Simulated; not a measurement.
VCrC2:

```
CELL_PARAMETERS angstrom
1.46063 0.84330 4.73939
-1.46063 0.84330 4.73939
0.00000 -1.68659 4.73939
ATOMIC_POSITIONS crystal
Cr 0.50000 0.50000 0.50000
V 0.00000 0.00000 0.00000
C 0.24876 0.24876 0.24876
C 0.75124 0.75124 0.75124
```

The cell comes from a database or a generator and needn't be the stable form of this composition.

Base run:

| Quantity | Value |
| --- | --- |
| Program | unnamed code |
| Functional | PBEsol |
| Potentials or basis | built-in PAW |
| Cutoff | 420 eV (not typed: the program's choice for these potentials) |
| k mesh | 9 × 9 × 9 |
| Occupations | fermi-dirac, width 0.05 eV |
| Spin | collinear spin, ferromagnetic start |
| Starting moments | [3.72, 2.48, 0.0, 0.0] μB |
| Fixed moment | 6.2 μB |

Its results: pressure 39.7 GPa; site moments Cr +2.46; V +1.49; C +0.44 μB; largest force 0.098 eV/Å.

**Question.** After a change of settings the same cell gave: pressure 8.6 GPa; site moments Cr +1.95; V +0.94; C +0.08 μB; largest force 0.142 eV/Å. Which change was it?
A. fixed moment from 6.2 μB to 3.8 μB; moments at the start from [3.72, 2.48, 0.0, 0.0] to [2.28, 1.52, 0.0, 0.0]
B. fixed moment from 6.2 μB to 1.2 μB; moments at the start from [3.72, 2.48, 0.0, 0.0] to [0.72, 0.48, 0.0, 0.0]
C. fixed moment from 6.2 μB to 2.5 μB; moments at the start from [3.72, 2.48, 0.0, 0.0] to [1.5, 1.0, 0.0, 0.0]
D. fixed moment from 6.2 μB to 5 μB; moments at the start from [3.72, 2.48, 0.0, 0.0] to [3.0, 2.0, 0.0, 0.0]

**Answer.** A.

Caveats: the total moment is fixed, so each spin has its own Fermi level; the PAW data sets come from PBE, with cores solved anew for the run's functional, which leaves a small shift of forces and pressure; the thresholds are loose for stress; the pressure on the cell as given is tens of GPa (some runs).

Timing: 7 timed runs behind this (PBEsol single point; inputs of 4 atoms) needed 2.7 to 4.6 s of wall time each (median 2.9 s), on 2 threads of Intel Xeon 6975P-C (Granite Rapids). Launch command: `dft run input.yaml --threads 2 --pin off --max-ram 5632MiB --backend cpu --events-out ev --progress --plain --runs-dir out`. The hosts were shared with other jobs. The program was a development build.
